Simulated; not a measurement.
# Ge³⁺ in [Ar] 3d10 4s1: an all-electron calculation

Wanted: eigenvalues, radial structure and energy terms of the germanium ion Ge3+.

Program: a radial shooting solver on a logarithmic mesh, Libxc functionals. Level of theory: scalar-relativistic Kohn-Sham, PBEsol, spin-polarised, spherical densities, finite nucleus; open shells are filled with parallel spins first. These are calculated values, not measurements, unless marked.

## Step 1: The system

| Item | Value |
| --- | --- |
| element | germanium (Z = 32) |
| charge | +3 |
| electrons | 29 |
| configuration | [Ar] 3d10 4s1 |
| nuclear rms radius | 4.0742 fm |

Outer shells as boxes (Hund's rule):

Ge³⁺
```
[Ar] core
3d [↑↓][↑↓][↑↓][↑↓][↑↓]
4s [↑ ]
```

## Step 2: The calculation

Input:

```text
Z 32
configuration [Ar] 3d10 4s1 4p0 5s0 4d0 4f0
relativity scalar-relativistic
functional pbe_sol,pbe_sol
spin polarised
nucleus finite rms 4.0742 fm
c 137.035999084
```

The run is started by

```sh
$ python run_ks.py task.json out
```

The same process makes all the runs of this session.

Q: Predict the outcome of this run.

As calculated:

| quantity | value |
| --- | --- |
| total energy | -2095.17798 hartree |
| exchange-correlation share of it | 3.68 % |
| −T/E | 1.0180 |
| highest occupied level | 4s up, -41.197 eV |
| most extended occupied level | 4s up, <r> = 1.84 bohr |
| radius at density 0.001 e/bohr³ | 3.03 bohr |
| maxima of the radial density | 3 |
| ionisation energy, NIST | 45.716 (exp.) eV |

The radial density shows 3 maxima for 4 occupied principal shells; where shells overlap, one shows as a shoulder or not at all. −T/E is 1.018: with relativity the kinetic term as defined here no longer equals −E. The top level binds by 41.197 eV, 90 % of the NIST ionisation energy of 45.716 eV. 

**Sources of the measured values.**

NIST reports: ionisation energy of Ge³⁺ 45.7155 eV.

The run behind this took 0.16 s of wall time on one thread of Arm Neoverse V2. The host was shared, so the time is rough.
